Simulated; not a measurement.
# AlSiN: from a guess to a relaxed structure, part 2 of 4

Aim: relax a trial structure of AlSiN and see where it ends.

DFT PBE, scalar-relativistic, plane waves, PAW.

## (4) Full relaxation

Contents of input.yaml:

```yaml
crystal:
  lattice:
    - [3.41125964, 0.0, 0.0]
    - [0.0, 3.41125964, 0.0]
    - [0.0, 0.0, 3.46019305]
  atoms:
    - { symbol: Al, position: [0.0, 0.0, 0.0] }
    - { symbol: Si, position: [0.5, 0.5, 0.5] }
    - { symbol: "N", position: [0.5, 0.5, 0.0] }
basis:
  ecutwfc: 420
kpoints:
  mp_grid: { grid: [14, 14, 14] }
hamiltonian:
  xc: pbe
scf:
  occupations: { method: gaussian, width: 0.1 }
output:
  forces: true
  stress: true
  eigenvalues: true
  write_density: true
  write_potential: true
  elf: true
  volumetric_format: npy
relax:
  adjacent_minimum: "off"
  f_tol: 0.01
  max_steps: 80
  cell: { stress_tol: 0.05 }
```

The run is started by

```bash
$ dft run input.yaml --threads 1 --pin off --max-ram 2560MiB --backend cpu --events-out ev --progress --plain --runs-dir out
```

The program printed:

```text
Warning: RAYON_NUM_THREADS=1 ignored (pool sized by the plan → 1); use --threads N
Engine: dft, x86_64-unknown-linux-gnu
Pseudopotentials: kind: paw
Pseudopotential: Al, paw, valence charge 3, recommended cutoff 420 eV (normal), Al.paw
Pseudopotential: Si, paw, valence charge 4, recommended cutoff 420 eV (normal), Si.paw
Pseudopotential: N, paw, valence charge 5, recommended cutoff 420 eV (normal), N.paw
Functional definition: PBE
  parameter kappa = 0.804
  parameter beta = 0.06672455060314922
  exchange = pbe_x(kappa = kappa, mu = beta*pi^2/3)
  correlation = pbe_c(beta = beta)
Crystal: 3 atoms, lattice volume = 40.265 Å³
Basis set: ecut = 420 eV, 759 PW (Γ), exchange–correlation on 48×48×48 points (8 copies of the dense FFT grid, shifted against one another)
Bands: 10, of which v1, the nominal top of the filled ones, is band 6 counted from 1 (5 counted from 0)
Symmetry: 16 space group operations
Space group: P4/mmm (ITA 123), of the structure as read, at distance tolerance 3.4e-5 Å
k-points: 288 of 2744
Non-local potential: Al, projectors of the file, l = 0: 2, l = 1: 2, l = 2: 1
Non-local potential: Si, projectors of the file, l = 0: 2, l = 1: 2, l = 2: 2
Non-local potential: N, projectors of the file, l = 0: 2, l = 1: 2, l = 2: 1
PAW form: soft (Blöchl's): semilocal exchange-correlation on the pseudo side does not see the compensation charge
PAW one-centre angular grid: Al, 110 points (default); XC on 64 Gauss nodes
PAW one-centre angular grid: Si, 110 points (default); XC on 64 Gauss nodes
PAW one-centre angular grid: N, 110 points (default); XC on 64 Gauss nodes
Initial density: superposition of atomic densities (neutral atoms: chi_scale 0, normalization atom), corrected by the library's trained network
Initial wavefunctions: pseudopotential atomic-orbital guess
Functional: x = pbe(κ = 0.804, μ = 0.2195149727645171), c = pbe(β = 0.06672455060314922)
SCF iter   1: F=—  HF=-1555.755029 eV  |F-HF|=—  |Δ(HF+E_count)|=         —  Δρ=9.48e-3  dr2=3.13e-2  ethr=1.77e-3  ⟨swp⟩=5.2  Hψ=20854  notcnv=0
preconditioner: auto → none  [metal: Δε(μ)=0.012 eV  Ē_g=10.605 eV  σ=0.100 eV  W_gap=0.07  n_scr=6 (ndim 8)  ℏωp=20.3 eV  f_vac=0.000  D(μ)=1.20/eV (n_scr^D=6)  sad-step TF]
SCF iter   2: F=—  HF=-1555.750159 eV  |F-HF|=—  |Δ(HF+E_count)|=   4.87e-3  Δρ=5.49e-3  dr2=1.40e-2  ethr=2.61e-4  ⟨swp⟩=1.0  Hψ=5184  notcnv=0
SCF iter   3: F=—  HF=-1555.745640 eV  |F-HF|=—  |Δ(HF+E_count)|=   4.52e-3  Δρ=8.27e-4  dr2=1.06e-4  ethr=1.17e-4  ⟨swp⟩=2.4  Hψ=4566  notcnv=0
SCF iter   4: F=—  HF=-1555.745623 eV  |F-HF|=—  |Δ(HF+E_count)|=   1.63e-5  Δρ=1.22e-4  dr2=4.02e-6  ethr=8.87e-7  ⟨swp⟩=2.6  Hψ=4641  notcnv=0
SCF iter   5: F=—  HF=-1555.745890 eV  |F-HF|=—  |Δ(HF+E_count)|=   2.66e-4  Δρ=2.23e-5  dr2=1.33e-7  ethr=3.35e-8  ⟨swp⟩=2.7  Hψ=4737  notcnv=0
SCF iter   6: F=-1555.745889 eV  HF=-1555.745889 eV  |F-HF|=5.05e-9  |Δ(HF+E_count)|=   2.40e-8  Δρ=5.43e-6  dr2=7.64e-9  ethr=8.33e-10  ⟨swp⟩=8.3  Hψ=18911  notcnv=0
SCF 1 converged in 6 iterations: F = -1555.745889 eV  dr2 = 7.64e-9
relax step   1: F+E_penalty+E_count = -1555.74588948 eV  Δ(F+E_penalty+E_count) = +0.000e0 eV  max|allowed force component| = 7.363e-30 eV/Å  Δτ_max = 0.0000 Å  P = -1.531 GPa  Ω = 40.265 Å³  (6 SCF iters, dr2 threshold 1.00e-7 eV, accepted)
[... from here on, the SCF cycles and remarks between the steps are left out ...]
relax step   2: F+E_penalty+E_count = -1556.01816773 eV  Δ(F+E_penalty+E_count) = -2.723e-1 eV  max|allowed force component| = 8.579e-30 eV/Å  Δτ_max = 0.0000 Å  P = +1.141 GPa  Ω = 37.237 Å³  energy of the carried Pulay correction = +4.847e-3 eV  (6 SCF iters, dr2 threshold 3.00e-7 eV, accepted)
relax step   3: F+E_penalty+E_count = -1556.36347080 eV  Δ(F+E_penalty+E_count) = -3.453e-1 eV  max|allowed force component| = 1.876e-29 eV/Å  Δτ_max = 0.0000 Å  P = +4.625 GPa  Ω = 34.327 Å³  energy of the carried Pulay correction = +9.943e-3 eV  (6 SCF iters, dr2 threshold 3.00e-7 eV, accepted)
relax step   4: F+E_penalty+E_count = -1556.75352257 eV  Δ(F+E_penalty+E_count) = -3.901e-1 eV  max|allowed force component| = 5.769e-30 eV/Å  Δτ_max = 0.0000 Å  P = +5.457 GPa  Ω = 32.955 Å³  energy of the carried Pulay correction = +1.275e-2 eV  (6 SCF iters, dr2 threshold 3.00e-7 eV, accepted)
relax step   5: F+E_penalty+E_count = -1557.02534593 eV  Δ(F+E_penalty+E_count) = -2.718e-1 eV  max|allowed force component| = 1.265e-29 eV/Å  Δτ_max = 0.0000 Å  P = +4.634 GPa  Ω = 32.859 Å³  energy of the carried Pulay correction = +1.329e-2 eV  (6 SCF iters, dr2 threshold 3.00e-7 eV, accepted)
relax step   6: F+E_penalty+E_count = -1557.22647055 eV  Δ(F+E_penalty+E_count) = -2.011e-1 eV  max|allowed force component| = 1.275e-29 eV/Å  Δτ_max = 0.0000 Å  P = +4.129 GPa  Ω = 33.035 Å³  energy of the carried Pulay correction = +1.335e-2 eV  (6 SCF iters, dr2 threshold 3.00e-7 eV, accepted)
relax step   7: F+E_penalty+E_count = -1557.35425546 eV  Δ(F+E_penalty+E_count) = -1.278e-1 eV  max|allowed force component| = 2.136e-30 eV/Å  Δτ_max = 0.0000 Å  P = +2.963 GPa  Ω = 33.494 Å³  energy of the carried Pulay correction = +1.290e-2 eV  (6 SCF iters, dr2 threshold 3.00e-7 eV, accepted)
relax step   8: F+E_penalty+E_count = -1557.41998765 eV  Δ(F+E_penalty+E_count) = -6.573e-2 eV  max|allowed force component| = 1.118e-30 eV/Å  Δτ_max = 0.0000 Å  P = +0.561 GPa  Ω = 34.297 Å³  energy of the carried Pulay correction = +1.187e-2 eV  (6 SCF iters, dr2 threshold 3.00e-7 eV, accepted)
relax step   9: F+E_penalty+E_count = -1557.39926907 eV  Δ(F+E_penalty+E_count) = +2.072e-2 eV  max|allowed force component| = 1.479e-31 eV/Å  Δτ_max = 0.0000 Å  P = +8.851 GPa  Ω = 33.237 Å³  energy of the carried Pulay correction = +1.409e-2 eV  (6 SCF iters, dr2 threshold 3.00e-7 eV, rejected (line search))
relax step  10: F+E_penalty+E_count = -1557.43629480 eV  Δ(F+E_penalty+E_count) = -1.631e-2 eV  max|allowed force component| = 1.262e-29 eV/Å  Δτ_max = 0.0000 Å  P = +0.211 GPa  Ω = 34.531 Å³  energy of the carried Pulay correction = +1.164e-2 eV  (7 SCF iters, accepted)
relax step  11: F+E_penalty+E_count = -1557.44425529 eV  Δ(F+E_penalty+E_count) = -7.960e-3 eV  max|allowed force component| = 4.142e-30 eV/Å  Δτ_max = 0.0000 Å  P = +0.105 GPa  Ω = 34.763 Å³  energy of the carried Pulay correction = +1.144e-2 eV  (6 SCF iters, dr2 threshold 3.00e-7 eV, accepted)
relax step  12: F+E_penalty+E_count = -1557.44445220 eV  Δ(F+E_penalty+E_count) = -1.969e-4 eV  max|allowed force component| = 1.035e-30 eV/Å  Δτ_max = 0.0000 Å  P = +0.003 GPa  Ω = 34.837 Å³  energy of the carried Pulay correction = +1.136e-2 eV  (6 SCF iters, dr2 threshold 3.00e-7 eV, accepted)
relax step  13: F+E_penalty+E_count = -1557.60413214 eV  Δ(F+E_penalty+E_count) = -1.597e-1 eV  max|allowed force component| = 4.930e-32 eV/Å  Δτ_max = 0.0000 Å  P = +2.964 GPa  Ω = 34.837 Å³  stress off target by 8.38e0 GPa  SCF on the basis re-selected at this cell (its energy is not comparable with the rows above)  (6 SCF iters)
relax step  14: F+E_penalty+E_count = -1557.65916395 eV  Δ(F+E_penalty+E_count) = -5.503e-2 eV  max|allowed force component| = 1.068e-30 eV/Å  Δτ_max = 0.0000 Å  P = +1.876 GPa  Ω = 35.708 Å³  energy of the carried Pulay correction = -1.373e-3 eV  (6 SCF iters, dr2 threshold 3.00e-7 eV, accepted)
relax step  15: F+E_penalty+E_count = -1557.69472970 eV  Δ(F+E_penalty+E_count) = -3.557e-2 eV  max|allowed force component| = 4.930e-32 eV/Å  Δτ_max = 0.0000 Å  P = +1.426 GPa  Ω = 36.490 Å³  energy of the carried Pulay correction = -2.549e-3 eV  (6 SCF iters, dr2 threshold 3.00e-7 eV, accepted)
relax step  16: F+E_penalty+E_count = -1557.71000608 eV  Δ(F+E_penalty+E_count) = -1.528e-2 eV  max|allowed force component| = 3.287e-31 eV/Å  Δτ_max = 0.0000 Å  P = -0.134 GPa  Ω = 37.565 Å³  energy of the carried Pulay correction = -4.207e-3 eV  (6 SCF iters, dr2 threshold 3.00e-7 eV, accepted)
relax step  17: F+E_penalty+E_count = -1557.71012704 eV  Δ(F+E_penalty+E_count) = -1.210e-4 eV  max|allowed force component| = 2.104e-30 eV/Å  Δτ_max = 0.0000 Å  P = +1.366 GPa  Ω = 37.680 Å³  energy of the carried Pulay correction = -4.273e-3 eV  (6 SCF iters, dr2 threshold 3.00e-7 eV, accepted)
relax step  18: F+E_penalty+E_count = -1557.71159494 eV  Δ(F+E_penalty+E_count) = -1.468e-3 eV  max|allowed force component| = 4.037e-31 eV/Å  Δτ_max = 0.0000 Å  P = +0.027 GPa  Ω = 37.867 Å³  energy of the carried Pulay correction = -4.626e-3 eV  (6 SCF iters, dr2 threshold 3.00e-7 eV, accepted)
relax step  19: F+E_penalty+E_count = -1557.71156153 eV  Δ(F+E_penalty+E_count) = +3.341e-5 eV  max|allowed force component| = 1.064e-30 eV/Å  Δτ_max = 0.0000 Å  P = -0.001 GPa  Ω = 37.894 Å³  energy of the carried Pulay correction = -4.667e-3 eV  (6 SCF iters, accepted)
relax step  20: F+E_penalty+E_count = -1557.73086541 eV  Δ(F+E_penalty+E_count) = -1.930e-2 eV  max|allowed force component| = 1.064e-30 eV/Å  Δτ_max = 0.0000 Å  P = +0.596 GPa  Ω = 37.894 Å³  stress off target by 1.44e0 GPa  SCF on the basis re-selected at this cell (its energy is not comparable with the rows above)  (6 SCF iters)
relax step  21: F+E_penalty+E_count = -1557.73386971 eV  Δ(F+E_penalty+E_count) = -3.004e-3 eV  max|allowed force component| = 1.052e-30 eV/Å  Δτ_max = 0.0000 Å  P = +0.235 GPa  Ω = 38.481 Å³  energy of the carried Pulay correction = -9.889e-4 eV  (6 SCF iters, dr2 threshold 3.00e-7 eV, accepted)
relax step  22: F+E_penalty+E_count = -1557.73383320 eV  Δ(F+E_penalty+E_count) = +3.650e-5 eV  max|allowed force component| = 1.060e-30 eV/Å  Δτ_max = 0.0000 Å  P = +0.026 GPa  Ω = 38.782 Å³  energy of the carried Pulay correction = -1.548e-3 eV  (6 SCF iters, dr2 threshold 3.00e-7 eV, accepted)
relax step  23: F+E_penalty+E_count = -1557.73565454 eV  Δ(F+E_penalty+E_count) = -1.821e-3 eV  max|allowed force component| = 1.023e-30 eV/Å  Δτ_max = 0.0000 Å  P = +0.039 GPa  Ω = 38.782 Å³  stress off target by 1.02e-1 GPa  SCF on the basis re-selected at this cell (its energy is not comparable with the rows above)  (6 SCF iters)
relax step  24: F+E_penalty+E_count = -1557.73559255 eV  Δ(F+E_penalty+E_count) = +6.199e-5 eV  max|allowed force component| = 3.287e-32 eV/Å  Δτ_max = 0.0000 Å  P = +0.004 GPa  Ω = 38.839 Å³  energy of the carried Pulay correction = -8.492e-5 eV  (6 SCF iters, accepted)
relax step  25: F+E_penalty+E_count = -1557.73568742 eV  Δ(F+E_penalty+E_count) = -9.487e-5 eV  max|allowed force component| = 5.752e-32 eV/Å  Δτ_max = 0.0000 Å  P = +0.004 GPa  Ω = 38.839 Å³  stress off target by 1.67e-2 GPa  SCF on the basis re-selected at this cell (its energy is not comparable with the rows above)  (8 SCF iters)
basis re-selected at this cell: Δ(F+E_penalty+E_count) = -9.487e-5 eV, ΔP = +0.000 GPa vs the last step (what re-selecting the basis moved, of the pressure what is left beyond the Pulay correction that the steps carried, after the strain that the cell walked since its last selection, with what the two solves' SCF thresholds leave and, on support functions, any second-order correction that the steps lacked; it is no measure of the basis error at this ecutwfc). The dense FFT grid was sized anew with the basis: this SCF ran on 18×18×36 points, the steps before it on 20×20×36, so part of this shift can come from that change (see relax.cell in the input reference). This SCF's stress stands 1.67e-2 GPa from its target on what of the cell is left free (relax.cell.stress_tol is 5.00e-2 GPa) and its largest allowed force component is 5.75e-32 eV/Å (relax.f_tol is 1.00e-2 eV/Å): within both
SCF converged after 8 iterations
Free energy (F): -1557.735687 eV
Harris-Foulkes:  -1557.735687 eV  (|F-HF|=4.55e-13)
Internal energy: -1557.732408 eV  (E = F + TS)
E sigma→0 (E₀):  -1557.734048 eV
Entropy (-TS):   -0.003279 eV (-1.093 meV/atom)
Fermi energy:    9.201523 eV
--- Per-component energies (eV) ---
  E_band       = 25.056799
  E_kinetic    = 197.750841
  E_local      = -305.438111  (includes V_loc(G=0)·N_el)
  E_nonlocal   = 80.662021
  E_hartree    = 115.323025
  E_xc         = -156.378547
  E_vxc        = -153.892021  (∫ρ·V_xc dr)
  E_paw        = -1106.774274  (= ΣΔE_a)
  E_vpaw       = -24.672088  (= ΣTr[D̂ρ^β])
  E_aug_tail   = 0.000106  (compensation charges beyond the density's cutoff)
  E_ewald      = -382.877469
  E_smearing   = -0.003279  (= −TS)
  E_closure    = -0.000000  (closes the sum)
  Σ components = -1557.735687   (vs F -1557.735687, Δ=0.00e0)
--- Forces (eV/Å), atoms counted from 1 ---
  atom   1  Al     0.00000000     0.00000000     0.00000000
  atom   2  Si     0.00000000    -0.00000000     0.00000000
  atom   3  N      0.00000000     0.00000000     0.00000000
  max |Σ_I F_I| component: 1.23e-31 eV/Å
--- Stress (GPa, compression-positive) ---
       -0.002063       0.000000       0.000000
        0.000000      -0.002063       0.000000
        0.000000       0.000000       0.016652
  P = ⅓ Tr σ = 0.0042 GPa (0.042 kbar)
--- Band table (eV; the first three rows and the last of 288) ---
  k-point 0: bands = ["-8.8066", "-1.3253", "1.4002", "6.1063", "6.1063", "10.4029", "11.9400", "15.1638", "16.2665", "16.2665"]
  k-point 1: bands = ["-8.8038", "-1.3964", "1.5281", "6.1062", "6.1062", "10.0892", "12.1841", "15.1812", "16.2511", "16.2511"]
  k-point 2: bands = ["-8.7958", "-1.5724", "1.8742", "6.1074", "6.1074", "9.4311", "12.6401", "15.2326", "16.2088", "16.2088"]
  k-point 287: bands = ["-5.3502", "1.5152", "1.5152", "4.9701", "7.1119", "7.1119", "9.4599", "10.2956", "10.6123", "12.9036"]
--- Relaxed structure (21 steps of the walk, 20 accepted, 4 SCFs on fresh bases) ---
  F+E_penalty+E_count = -1557.73568742 eV   max|allowed force component| = 5.752e-32 eV/Å   (the final SCF, on the basis selected at the relaxed cell)
  cell:  # Å, volume = 38.8386 Å³
    - [2.692863522297154, 4.088192261814644e-34, 0.0]
    - [2.545760749115346e-35, 2.6928635222971535, 0.0]
    - [0.0, 0.0, 5.355925266701795]
  atoms:
    - { symbol: Al, position: [2.2741609121672543e-34, -2.2039990157207928e-35, 0.0] }
    - { symbol: Si, position: [0.5, 0.5, 0.49999999999999994] }
    - { symbol: N, position: [0.5, 0.5, 0.0] }
```

Wall time 7 min (1 thread of Intel Xeon at 2.50GHz (Skylake/Cascade Lake), shared host); peak memory 0.45 GiB.

Step by step:

```
step  energy from step 1 (eV/cell)  largest force component (eV/Å)  pressure (GPa)  volume (Å³)
   1                        0.0000                          0.0000           -1.53        40.27
   2                       -0.2723                          0.0000            1.14        37.24
   3                       -0.6176                          0.0000            4.63        34.33
   4                       -1.0076                          0.0000            5.46        32.96
   5                       -1.2795                          0.0000            4.63        32.86
   6                       -1.4806                          0.0000            4.13        33.03
   7                       -1.6084                          0.0000            2.96        33.49
   8                       -1.6741                          0.0000            0.56        34.30
   9                       -1.6534                          0.0000            8.85        33.24
  10                       -1.6904                          0.0000            0.21        34.53
  11                       -1.6984                          0.0000            0.11        34.76
  12                       -1.6986                          0.0000            0.00        34.84
  13                       -1.8582                          0.0000            2.96        34.84
  14                       -1.9133                          0.0000            1.88        35.71
  15                       -1.9488                          0.0000            1.43        36.49
  16                       -1.9641                          0.0000           -0.13        37.57
  17                       -1.9642                          0.0000            1.37        37.68
  18                       -1.9657                          0.0000            0.03        37.87
  19                       -1.9657                          0.0000            0.00        37.89
  20                       -1.9850                          0.0000            0.60        37.89
  21                       -1.9880                          0.0000            0.24        38.48
  22                       -1.9879                          0.0000            0.03        38.78
  23                       -1.9898                          0.0000            0.04        38.78
  24                       -1.9897                          0.0000            0.00        38.84
  25                       -1.9898                          0.0000            0.00        38.84
```

Step 1 is the start. Steps 13, 20, 23, 25 each repeat the geometry before them on a plane-wave basis chosen anew, so the energy can jump there without any move. Step 9 was tried and not accepted.

|  | before | after | change |
| --- | --- | --- | --- |
| a (Å) | 3.411 | 2.693 | -21.1 % |
| b (Å) | 3.411 | 2.693 | -21.1 % |
| c (Å) | 3.460 | 5.356 | +54.8 % |
| volume (Å³/atom) | 13.42 | 12.95 | -3.5 % |
| shortest distance (Å) | 1.730 | 1.904 | +10.1 % |
| space group (0.01 Å) | P4/mmm | P4/mmm | same |

Forces and stress were held to the start's 16 operations: a distortion of lower symmetry was not tested.

Density in a lattice plane of the grid's cell (edges 2.69 and 5.36 Å, at 0.500 of the third edge), which holds Si and N.

Ten even steps from '0' (0.05 e/Å³) to '9' (3.68 e/Å³):
```
001358885310
000124442100
000011111000
000000000000
000000000000
000000000000
000000000000
000000000000
000000000000
000000000000
000000000000
000000000000
000000000000
000000000000
000000000000
000000000000
000011111000
000124442100
001358885310
001379997310
```
Columns run along the first of these edges and rows up along the second, over one cell in 12 and 20 even steps from the bottom left corner. Atoms in the plane (fractional): Si at (0.50, 0.50), N at (0.50, 0.00).

ELF in the same plane.

Ten even steps from '0' (0.00) to '9' (0.84):
```
247995359974
136898889863
124678887642
112344544321
112233333221
334456665443
567777777776
789876567898
999865556899
999866866899
999865556899
789876567898
567777777776
334456665443
112233333221
112344544321
124678887642
136898889863
247995359974
248983038984
```
Columns run along the first of these edges and rows up along the second, over one cell in 12 and 20 even steps from the bottom left corner. Atoms in the plane (fractional): Si at (0.50, 0.50), N at (0.50, 0.00).

Both are smooth fields of the valence electrons: close to the nuclei they are not physical.

Maxima of ELF outside the ion cores: 0.87 on the N–Al line, 0.7 Å from N; 0.85 on the Si–Si line, 1.0 Å from Si; 0.64 in the shell around Si, 0.9 Å from Si.

## (5) Variant: xc_grid 4, chi_scale 0.0

Contents of input.yaml:

```yaml
crystal:
  lattice:
    - [2.6928635223, 0.0, 0.0]
    - [0.0, 2.6928635223, 0.0]
    - [0.0, 0.0, 5.3559252667]
  atoms:
    - { symbol: Al, position: [0.0, 0.0, 0.0] }
    - { symbol: Si, position: [0.5, 0.5, 0.5] }
    - { symbol: "N", position: [0.5, 0.5, 0.0] }
basis:
  ecutwfc: 420
  xc_grid: 4
kpoints:
  mp_grid: { grid: [14, 14, 14] }
hamiltonian:
  xc: pbe
scf:
  occupations: { method: gaussian, width: 0.1 }
  initial_density: { chi_scale: 0.0 }
output:
  forces: true
  eigenvalues: true
  stress: true
```

The run is started by

```bash
$ dft run input.yaml --threads 1 --pin off --max-ram 2560MiB --backend cpu --events-out ev --progress --plain --runs-dir out
```

The program printed, cut to the lines that bear on the results:

```text
Warning: RAYON_NUM_THREADS=1 ignored (pool sized by the plan → 1); use --threads N
[...]
Pseudopotentials: kind: paw
Pseudopotential: Al, paw, valence charge 3, recommended cutoff 420 eV (normal), Al.paw
Pseudopotential: Si, paw, valence charge 4, recommended cutoff 420 eV (normal), Si.paw
Pseudopotential: N, paw, valence charge 5, recommended cutoff 420 eV (normal), N.paw
Functional definition: PBE
[...]
Crystal: 3 atoms, lattice volume = 38.839 Å³
[...]
  atom   2  Si     0.00000000     0.00000000     0.00000000
  atom   3  N      0.00000000     0.00000000     0.00000000
[...]
--- Stress (GPa, compression-positive) ---
       -0.001902       0.000000       0.000000
        0.000000      -0.001902       0.000000
        0.000000       0.000000       0.016583
  P = ⅓ Tr σ = 0.0043 GPa (0.043 kbar)
--- Band table (eV; the first three rows and the last of 288) ---
  k-point 0: bands = ["-8.8066", "-1.3253", "1.4002", "6.1064", "6.1064", "10.4029", "11.9400", "15.1639", "16.2665", "16.2665"]
[...]
```

Wall time 16 s (1 thread of Intel Xeon at 2.50GHz (Skylake/Cascade Lake), shared host); peak memory 0.42 GiB.

| run | ending | energy change | pressure (GPa) | gap (eV) | force (eV/Å) | cycles | time |
| --- | --- | --- | --- | --- | --- | --- | --- |
| step 4 | converged | 0 | 0.0 | 0.00 | 0.00 | - | 7 min |
| variant | converged | 0.0 meV/atom | 0.0 | 0.00 | 0.00 | 7 | 16 s |

Changing the numerical grids and start leaves the energy as it was (0.0 meV/atom).

[end of part 2 of 4]
